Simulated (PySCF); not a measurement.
# NbO: bond curves at several levels of theory

Aim: find the lowest electronic state of NbO, scan its bond at several levels of theory, and get bond length, wavenumber and dissociation energy from each curve.

Method: Nb def2-TZVPP with ECP28, O def2-TZVPP, scalar-relativistic core potentials; program: PySCF 2.14.0.

## (1) Set-up

Settings of the job:

* atoms: Nb, O
* charge: 0
* basis: Nb def2-TZVPP with ECP28, O def2-TZVPP
* Hamiltonian: scalar-relativistic core potentials
* basis functions: 87
* electrons treated: 21
* masses in u: 92.9064, 15.9949
* levels: PBE0, PBE, r²SCAN, LDA, BHandHLYP, BLYP, BP86, ωB97X-V, HF, MP2, SCS-MP2
* grid: 80 radial by 434 angular points
* occupations: held fixed by the projection of orbital angular momentum
* dissociation limit: Nb + O, each in its ground configuration
* starting distance in angstrom: 1.960
* values of 2S to try: 1, 3, 5, 7, 9

Launch:

```bash
> OMP_NUM_THREADS=1 python dia.py task.json out
```

Further steps of the session: First curve: PBE0; Higher solutions at PBE0; PBE (GGA); r²SCAN (meta-GGA); LDA; BHandHLYP (global hybrid GGA); BLYP; BP86; ωB97X-V (range-separated hybrid); ROHF (mean field).

Before running it: what results should come out? Wanted: for each run, Re; ωe; De; μ.

As calculated:

Lowest PBE0 solution found, without spin–orbit coupling: ⁴Σ⁻ (quartet), unpaired electrons σ ↑, δ ↑↑. State 2 has its PBE0 minimum 0.87 eV higher, as a spin-mixed determinant (⟨S²⟩ = 1.76), so this is no gap between pure states. State 3 has its PBE0 minimum 1.00 eV higher. State 4 has its PBE0 minimum 1.36 eV higher. The other levels ran on the lowest alone.

```csv
level,Re (Å),ωe (cm⁻¹),De (eV),μ (D)
ROHF,1.657,1091,3.55,-4.12
ROHF-MP2,1.688,1005,8.27,n/a
ROHF-SCS-MP2,1.689,1006,8.16,n/a
LDA,1.674,1031,9.57,-3.22
PBE,1.689,995,8.35,-3.32
BLYP,1.703,974,8.32,-3.43
BP86,1.692,993,8.40,-3.34
r²SCAN,1.684,1011,7.68,-3.65
PBE0,1.670,1040,7.45,-3.56
BHandHLYP,1.666,1058,6.70,-3.88
ωB97X-V,1.669,1057,7.77,-3.59
measured,1.6909,989.0,n/a,n/a
```

De is counted to Nb + O in their ground configurations. A positive dipole means Nb(−)O(+).

Measured values: Huber and Herzberg, Constants of Diatomic Molecules, 1979.

Differences from the measured constants:

```csv
level,Re (mÅ),ωe (%)
ROHF,-34,+10.3
ROHF-MP2,-2,+1.6
ROHF-SCS-MP2,-2,+1.7
LDA,-17,+4.2
PBE,-2,+0.6
BLYP,+12,-1.5
BP86,+1,+0.4
r²SCAN,-7,+2.3
PBE0,-20,+5.1
BHandHLYP,-24,+7.0
ωB97X-V,-22,+6.8
```

**Reading.** Against the measured constants, the bond length is nearest at BP86 (+1 mÅ) and farthest at ROHF (-34 mÅ); the wavenumber is nearest at BP86 (+0.4 %) and farthest at ROHF (+10.3 %). Hartree–Fock falls on the short and stiff side, its usual fault. Among the levels with a De in the table, it runs from 3.55 eV (ROHF) to 9.57 eV (LDA).

Correlated steps freeze 1 core orbital. The state is the lowest single determinant that the PBE0 search found; with open d or f shells the true ground state can be another one. Spin–orbit coupling is left out.

**Sources of the measured values.**

Huber and Herzberg, Constants of Diatomic Molecules, 1979 reports, for the gas: bond length Re 1.6909 Å; harmonic wavenumber ωe 989 cm⁻¹.
